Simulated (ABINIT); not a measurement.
Input of an ABINIT 10.8.3 (patched build) run:

The input run.abi:

```
# Pseudopotentials
pp_dirpath "./"
pseudos "W.upf, C.upf"

# Structure
acell 3.1009234508 3.1009234508 3.1009234508 Angstrom
rprim
     0.0000000000     0.7071067812     0.7071067812
     0.7071067812     0.0000000000     0.7071067812
     0.7071067812     0.7071067812     0.0000000000
ntypat 2
znucl 74 6
natom 2
typat 1 2
xred
     0.0000000000     0.0000000000     0.0000000000
     0.5000000000     0.5000000000     0.5000000000

# Plane-wave basis
ecut 31.0

# k points
kptopt 1
ngkpt 8 8 8
nshiftk 1
shiftk 0.0 0.0 0.0

# Exchange and correlation
ixc 7

# Bands and occupations
nband 13
occopt 3
tsmear 0.00183747

# SCF cycle
nstep 100
tolvrs 1.0e-10

# Output
iomode 3
prtwf 0
prtden 0
prteig 0
prtebands 0
enunit 2
```

Potentials or basis: PseudoDojo NC SR LDA v0.4.1 standard.

Run with:

```bash
$ abinit run.abi > log 2>&1
```

(1) Predict the band gap on the k mesh.

## Answers

(1) none (metal or under the smearing width).

A run of the LDA single point behind this (2 atoms in its input) needed 12 s on one thread of Arm Neoverse V2. The host was shared with other jobs, which can slow a run.
